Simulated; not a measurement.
# Al3Ni5: energy landscapes, part 2 of 2

This session takes Al3Ni5 and sets out to open the crystal across a (1 -1 0) plane and slide the crystal rigidly across a (1 -1 0) plane.

DFT PBEsol, scalar-relativistic, plane waves, PAW.

## (10) f = 0.400

Contents of input.yaml:

```yaml
crystal:
  lattice:
    - [-3.293332276, -3.6919375971, 0.0]
    - [0.0, 0.0, -3.7203545651]
    - [5.2693316416, -8.860650233, 1.488141826]
  atoms:
    - { symbol: Al, position: [0.12238, 0.37762, 0.94405] }
    - { symbol: Al, position: [0.32238, 0.17762, 0.44405] }
    - { symbol: Al, position: [0.746131103, 0.5335577757, 0.0838944393] }
    - { symbol: Al, position: [0.546131103, 0.7335577757, 0.5838944393] }
    - { symbol: Al, position: [-0.101371103, 0.8216822243, 0.8042055607] }
    - { symbol: Al, position: [0.098628897, 0.6216822243, 0.3042055607] }
    - { symbol: Ni, position: [-0.27762, 1.27762, 0.69405] }
    - { symbol: Ni, position: [-0.07762, 1.07762, 0.19405] }
    - { symbol: Ni, position: [0.22238, 0.27762, 0.69405] }
    - { symbol: Ni, position: [0.42238, 0.07762, 0.19405] }
    - { symbol: Ni, position: [0.62238, 0.37762, 0.94405] }
    - { symbol: Ni, position: [0.82238, 0.17762, 0.44405] }
    - { symbol: Ni, position: [0.3908952321, 0.8328674613, 0.8321686533] }
    - { symbol: Ni, position: [0.5908952321, 0.6328674613, 0.3321686533] }
    - { symbol: Ni, position: [0.2538647679, 0.5223725387, 0.0559313467] }
    - { symbol: Ni, position: [0.0538647679, 0.7223725387, 0.5559313467] }
basis:
  ecutwfc: 420
kpoints:
  mp_grid: { grid: [8, 10, 4] }
hamiltonian:
  xc: pbesol
scf:
  occupations: { method: gaussian, width: 0.15 }
output:
  forces: true
  stress: true
  eigenvalues: true
```

Started as:

```bash
$ dft run input.yaml --threads 2 --pin off --max-ram 5120MiB --backend cpu --events-out ev --progress --plain --runs-dir out
```

What it wrote:

```text
Warning: RAYON_NUM_THREADS=2 ignored (pool sized by the plan → 2); use --threads N
Engine: dft, x86_64-unknown-linux-gnu
Pseudopotentials: kind: paw
Pseudopotential: Al, paw, valence charge 3, recommended cutoff 420 eV (normal), Al.paw
Pseudopotential: Ni, paw, valence charge 18, recommended cutoff 420 eV (normal), Ni.paw
Functional definition: PBEsol
  exchange = pbesol_x
  correlation = pbesol_c
Crystal: 16 atoms, lattice volume = 180.940 Å³
Basis set: ecut = 420 eV, 3551 PW (Γ), exchange–correlation on 72×50×144 points (8 copies of the dense FFT grid, shifted against one another)
Bands: 119, of which v1, the nominal top of the filled ones, is band 99 counted from 1 (98 counted from 0)
Symmetry: 1 space group operations
Space group: P1 (ITA 1), of the structure as read, at distance tolerance 5.7e-5 Å
k-points: 164 of 320 (time reversal used)
Non-local potential: Al, projectors of the file, l = 0: 2, l = 1: 2, l = 2: 1
Non-local potential: Ni, projectors of the file, l = 0: 3, l = 1: 2, l = 2: 3, l = 3: 1
PAW form: soft (Blöchl's): semilocal exchange-correlation on the pseudo side does not see the compensation charge
PAW frozen core: Al, regenerated for the run's functional, and the local potential with it (the file was generated under x = pbe(κ = 0.804, μ = 0.2195149727645171), c = pbe(β = 0.06672455060314922))
PAW frozen core: Ni, regenerated for the run's functional, and the local potential with it (the file was generated under x = pbe(κ = 0.804, μ = 0.2195149727645171), c = pbe(β = 0.06672455060314922))
PAW one-centre angular grid: Al, 110 points (default); XC on 64 Gauss nodes
PAW one-centre angular grid: Ni, 590 points (default); XC on 64 Gauss nodes
Initial density: superposition of atomic densities (neutral atoms: chi_scale 0, normalization atom), corrected by the library's trained network
Initial wavefunctions: pseudopotential atomic-orbital guess
Functional: x = pbesol(κ = 0.804, μ = 0.12345679012345678), c = pbesol(β = 0.046)
SCF iter   1: F=—  HF=-61193.106476 eV  |F-HF|=—  |Δ(HF+E_count)|=         —  Δρ=2.82e-2  dr2=1.90e0  ethr=1.77e-3  ⟨swp⟩=5.6  Hψ=73172  notcnv=0  defer=355
preconditioner: auto → Kerker (q_TF=auto, 2.770 Å⁻¹)  [metal: Δε(μ)=0.005 eV  Ē_g=6.820 eV  σ=0.150 eV  W_gap=0.02  n_scr=66 (ndim 8)  ℏωp=30.0 eV  f_vac=0.000  D(μ)=7.54/eV (n_scr^D=62)]
SCF iter   2: F=—  HF=-61192.994605 eV  |F-HF|=—  |Δ(HF+E_count)|=   1.12e-1  Δρ=1.03e-2  dr2=6.08e-1  ethr=9.62e-4  ⟨swp⟩=2.0  Hψ=23551  notcnv=0  defer=1885
SCF iter   3: F=—  HF=-61192.961694 eV  |F-HF|=—  |Δ(HF+E_count)|=   3.29e-2  Δρ=3.03e-3  dr2=1.44e-1  ethr=3.07e-4  ⟨swp⟩=1.0  Hψ=17605  notcnv=0  defer=1885
SCF iter   4: F=—  HF=-61192.952910 eV  |F-HF|=—  |Δ(HF+E_count)|=   8.78e-3  Δρ=1.25e-3  dr2=1.36e-2  ethr=7.25e-5  ⟨swp⟩=1.1  Hψ=17618  notcnv=0  defer=1885
SCF iter   5: F=—  HF=-61192.951738 eV  |F-HF|=—  |Δ(HF+E_count)|=   1.17e-3  Δρ=7.40e-4  dr2=1.07e-3  ethr=6.85e-6  ⟨swp⟩=1.6  Hψ=19256  notcnv=0  defer=1885
SCF iter   6: F=—  HF=-61192.951698 eV  |F-HF|=—  |Δ(HF+E_count)|=   3.94e-5  Δρ=2.62e-4  dr2=1.16e-4  ethr=5.41e-7  ⟨swp⟩=2.0  Hψ=31968  notcnv=0  defer=1885
SCF iter   7: F=—  HF=-61192.951683 eV  |F-HF|=—  |Δ(HF+E_count)|=   1.49e-5  Δρ=9.33e-5  dr2=1.73e-5  ethr=5.84e-8  ⟨swp⟩=2.1  Hψ=28290  notcnv=0  defer=1885
SCF iter   8: F=—  HF=-61192.951886 eV  |F-HF|=—  |Δ(HF+E_count)|=   2.03e-4  Δρ=2.66e-5  dr2=1.69e-6  ethr=8.76e-9  ⟨swp⟩=2.2  Hψ=32036  notcnv=0  defer=1901
SCF iter   9: F=—  HF=-61192.951886 eV  |F-HF|=—  |Δ(HF+E_count)|=   1.78e-7  Δρ=1.85e-5  dr2=5.61e-7  ethr=8.54e-10  ⟨swp⟩=2.0  Hψ=28945  notcnv=0  defer=1901
SCF iter  10: F=-61192.951886 eV  HF=-61192.951886 eV  |F-HF|=8.60e-8  |Δ(HF+E_count)|=   6.14e-8  Δρ=6.62e-6  dr2=8.17e-8  ethr=5.05e-11  ⟨swp⟩=10.1  Hψ=113245  notcnv=0
SCF 1 converged in 10 iterations: F = -61192.951886 eV  dr2 = 8.17e-8
SCF converged after 10 iterations
Free energy (F): -61192.951886 eV
Harris-Foulkes:  -61192.951886 eV  (|F-HF|=8.60e-8)
Internal energy: -61192.868174 eV  (E = F + TS)
E sigma→0 (E₀):  -61192.910030 eV
Entropy (-TS):   -0.083712 eV (-5.232 meV/atom)
Fermi energy:    15.237188 eV
--- Per-component energies (eV) ---
  E_band       = -3212.424074
  E_kinetic    = 3032.957901
  E_local      = -43266.437239  (includes V_loc(G=0)·N_el)
  E_nonlocal   = 6468.987630
  E_hartree    = 18583.435492
  E_xc         = -1099.295290
  E_vxc        = -1291.229881  (∫ρ·V_xc dr)
  E_paw        = -18716.343332  (= ΣΔE_a)
  E_vpaw       = -5323.558555  (= ΣTr[D̂ρ^β])
  E_aug_tail   = 0.004633  (compensation charges beyond the density's cutoff)
  E_ewald      = -26198.265692
  E_core_change = 2.087723  (= ΣΔE_core)
  E_smearing   = -0.083712  (= −TS)
  E_closure    = -0.000000  (closes the sum)
  Σ components = -61192.951886   (vs F -61192.951886, Δ=0.00e0)
--- Forces (eV/Å), atoms counted from 1 ---
  atom   1  Al    -8.89177916    23.01591299     7.53993592
  atom   2  Al    -0.06735857     0.12326884    -0.00157181
  atom   3  Al     8.89930043    -9.60519226    -3.63284087
  atom   4  Al     0.10139940    -0.05042674     0.00620601
  atom   5  Al    -0.04817996    -0.10657356     0.07870758
  atom   6  Al     0.14791899    -0.16621619    -0.01058870
  atom   7  Ni    -0.16240185    -0.03080026     0.03645392
  atom   8  Ni    -0.16709378     0.15969022    -0.05875412
  atom   9  Ni     0.16106822     0.04073741     0.02744934
  atom  10  Ni    -0.15385694     0.11360163    -0.07435598
  atom  11  Ni    -9.76842467     8.27286814     3.81293052
  atom  12  Ni    -0.01641932     0.01635859    -0.03848557
  atom  13  Ni    -0.12698652    -0.04354982    -0.02600949
  atom  14  Ni    -0.08642630    -0.05129335    -0.07075500
  atom  15  Ni    10.15373793   -21.70397585    -7.60752725
  atom  16  Ni     0.02554169     0.01546233     0.01915887
  max |Σ_I F_I| component: 1.28e-4 eV/Å
--- Stress (GPa, compression-positive) ---
       24.774939      -1.621847      -7.224146
       -1.621849      45.965973      11.096466
       -7.224147      11.096466       1.935532
  P = ⅓ Tr σ = 24.2255 GPa (242.255 kbar)
--- Band table (eV; the first three rows and the last of 164) ---
  k-point 0: bands = ["-88.3691", "-88.1546", "-87.8116", "-87.8107", "-87.7449", "-87.7122", "-87.6259", "-87.5689", "-87.5273", "-87.5175", "-49.4954", "-49.3361", "-48.9879", "-48.5766", "-48.4928", "-48.4432", "-48.4045", "-48.3957", "-48.3805", "-48.3736", "-48.3443", "-48.3358", "-48.3306", "-48.3141", "-48.3061", "-48.2855", "-48.2571", "-48.2109", "-48.2040", "-48.1935", "-48.1743", "-48.1667", "-48.1533", "-48.1435", "-48.1294", "-48.0885", "-48.0789", "-48.0419", "-47.9739", "-47.9695", "4.3721", "5.7171", "6.1022", "9.0547", "9.2564", "9.5777", "10.0077", "10.3140", "10.5190", "10.6514", "10.9119", "11.0651", "11.1681", "11.3006", "11.3409", "11.4558", "11.5912", "11.6705", "11.7200", "11.7589", "11.8561", "11.9400", "12.0632", "12.1032", "12.1768", "12.2425", "12.3487", "12.4617", "12.5987", "12.7034", "12.8844", "12.9494", "12.9775", "13.1135", "13.2360", "13.2982", "13.4560", "13.4793", "13.5512", "13.5832", "13.6484", "13.6749", "13.7345", "13.8665", "13.9038", "13.9570", "13.9928", "14.0644", "14.1179", "14.1566", "14.1832", "14.3032", "14.4415", "14.4860", "14.5623", "14.5801", "14.6444", "14.8890", "15.2259", "15.2729", "15.5503", "15.6245", "15.8633", "16.1118", "16.6568", "18.7654", "19.0560", "19.4223", "19.8193", "19.8965", "20.0835", "21.0423", "21.5613", "21.7197", "21.7721", "21.9985", "22.2585", "22.5834", "22.9663"]
  k-point 1: bands = ["-88.3691", "-88.1546", "-87.8116", "-87.8107", "-87.7449", "-87.7122", "-87.6259", "-87.5689", "-87.5273", "-87.5175", "-49.4954", "-49.3361", "-48.9879", "-48.5766", "-48.4928", "-48.4432", "-48.4045", "-48.3957", "-48.3805", "-48.3736", "-48.3443", "-48.3358", "-48.3306", "-48.3141", "-48.3061", "-48.2855", "-48.2571", "-48.2109", "-48.2041", "-48.1935", "-48.1743", "-48.1667", "-48.1533", "-48.1435", "-48.1294", "-48.0886", "-48.0788", "-48.0419", "-47.9739", "-47.9696", "4.4687", "5.2333", "6.7331", "8.4952", "9.2931", "9.7939", "9.9613", "10.2949", "10.5521", "10.6941", "10.9042", "11.0696", "11.1764", "11.3182", "11.3350", "11.4505", "11.6261", "11.6868", "11.7170", "11.7647", "11.8076", "11.9975", "12.0381", "12.0985", "12.1635", "12.2390", "12.3200", "12.4520", "12.6236", "12.6908", "12.8932", "12.9323", "13.0043", "13.0896", "13.2327", "13.3019", "13.3693", "13.4657", "13.5656", "13.6150", "13.6930", "13.7176", "13.7683", "13.8103", "13.9385", "13.9739", "14.0350", "14.0819", "14.1330", "14.1556", "14.2334", "14.2969", "14.3993", "14.5013", "14.5560", "14.5797", "14.6385", "14.9613", "15.1133", "15.2047", "15.5049", "15.6664", "16.0824", "16.4763", "16.7108", "17.8744", "18.2899", "19.4627", "19.6284", "20.3759", "20.4935", "20.8283", "21.7960", "21.8915", "22.0270", "22.1651", "22.5229", "22.5940", "22.8343"]
  k-point 2: bands = ["-88.3691", "-88.1546", "-87.8116", "-87.8107", "-87.7449", "-87.7122", "-87.6259", "-87.5689", "-87.5273", "-87.5175", "-49.4954", "-49.3361", "-48.9879", "-48.5766", "-48.4928", "-48.4432", "-48.4045", "-48.3957", "-48.3805", "-48.3736", "-48.3443", "-48.3358", "-48.3306", "-48.3141", "-48.3061", "-48.2855", "-48.2571", "-48.2109", "-48.2041", "-48.1935", "-48.1743", "-48.1667", "-48.1533", "-48.1435", "-48.1294", "-48.0886", "-48.0787", "-48.0419", "-47.9738", "-47.9696", "4.7134", "4.8101", "7.5998", "7.6315", "9.2844", "9.8265", "10.0841", "10.2374", "10.5255", "10.7741", "10.9208", "11.1009", "11.1186", "11.2419", "11.3248", "11.5466", "11.6447", "11.6936", "11.7150", "11.7664", "11.8291", "11.9641", "12.0464", "12.0884", "12.1806", "12.2334", "12.2929", "12.4208", "12.6575", "12.6823", "12.8417", "12.9577", "13.0514", "13.1085", "13.1856", "13.2710", "13.3390", "13.4763", "13.5659", "13.5965", "13.6711", "13.7517", "13.8268", "13.8878", "13.9080", "13.9586", "14.0150", "14.0969", "14.1374", "14.2069", "14.3008", "14.3739", "14.4294", "14.5025", "14.5565", "14.5773", "14.6102", "14.7374", "15.0446", "15.2264", "15.5540", "16.0198", "16.4046", "16.6348", "16.7856", "17.1624", "17.5785", "19.4706", "19.5774", "20.1651", "20.6956", "21.3347", "21.5269", "21.7929", "22.1101", "22.3215", "22.6163", "22.9114", "23.0010"]
  k-point 163: bands = ["-88.3689", "-88.1547", "-87.8114", "-87.8106", "-87.7447", "-87.7123", "-87.6259", "-87.5680", "-87.5282", "-87.5178", "-49.4949", "-49.3376", "-48.9878", "-48.5774", "-48.4927", "-48.4438", "-48.4056", "-48.3965", "-48.3863", "-48.3754", "-48.3411", "-48.3346", "-48.3241", "-48.3184", "-48.3051", "-48.2901", "-48.2404", "-48.2137", "-48.2016", "-48.1881", "-48.1741", "-48.1547", "-48.1467", "-48.1314", "-48.1268", "-48.0990", "-48.0909", "-48.0583", "-47.9832", "-47.9750", "7.5462", "8.1364", "8.4251", "8.5282", "8.7221", "8.9553", "9.2722", "9.4540", "9.5954", "9.7653", "10.1705", "10.4473", "10.8131", "10.9776", "11.2442", "11.3986", "11.5342", "11.6995", "11.9132", "11.9630", "12.0776", "12.1248", "12.2271", "12.4108", "12.4488", "12.4555", "12.4986", "12.5733", "12.6259", "12.6375", "12.6992", "12.7181", "12.7737", "12.8274", "12.8664", "13.0108", "13.1039", "13.2616", "13.3351", "13.4232", "13.4450", "13.5120", "13.5494", "13.5849", "13.6548", "13.6683", "13.6790", "13.7448", "13.7691", "13.8358", "13.8743", "13.9387", "13.9979", "14.0809", "14.1160", "14.2554", "14.4483", "14.5763", "14.8789", "15.1302", "15.4191", "15.5411", "15.6592", "15.8274", "16.4742", "16.9508", "17.0211", "17.9404", "19.3726", "19.9025", "20.4520", "20.7185", "21.9052", "22.2274", "22.3320", "22.3897", "22.5846", "22.7943", "22.9805"]
```

It took 3.8 min on 2 threads of Intel Xeon Platinum 8259CL at 2.50GHz (Skylake/Cascade Lake), shared host.

The SCF converged, but the job hit its time limit in the analysis after it, so its record is incomplete and it isn't used below.

## (11) The scan collected

```tsv
point	energy above the reference (meV/cell)	pressure (GPa)	largest force (eV/Å)
f = 0.200	8372.9	13.8	21.30
```

## (12) Results

What follows sums up all 2 parts.

| quantity | value |
| --- | --- |
| energy at d = 3.00 Å (pulling the crystal apart) | 4.77 J/m² |
| largest traction sampled (pulling the crystal apart) | 28.6 GPa at d = 0.50 Å |
| points finished (sliding across a plane) | 1 |
| costliest of them (sliding across a plane) | 8372.9 meV/cell at f = 0.200 |

What this shows: Pulling the crystal apart: at the widest gap sampled, 3.00 Å, the traction is still 3.0 GPa, so 4.77 J/m² is not yet the full work of separation. The traction peaks at 28.6 GPa near 0.50 Å, an estimate of the ideal strength of rigid blocks on this coarse sampling. Sliding across a plane: no fit is made from so few points. The final runs have no spin polarisation, so a magnetic state may lie lower. Where forces pass 15 eV/Å atoms stand far too close, the PAW spheres overlap strongly and those numbers are rough.
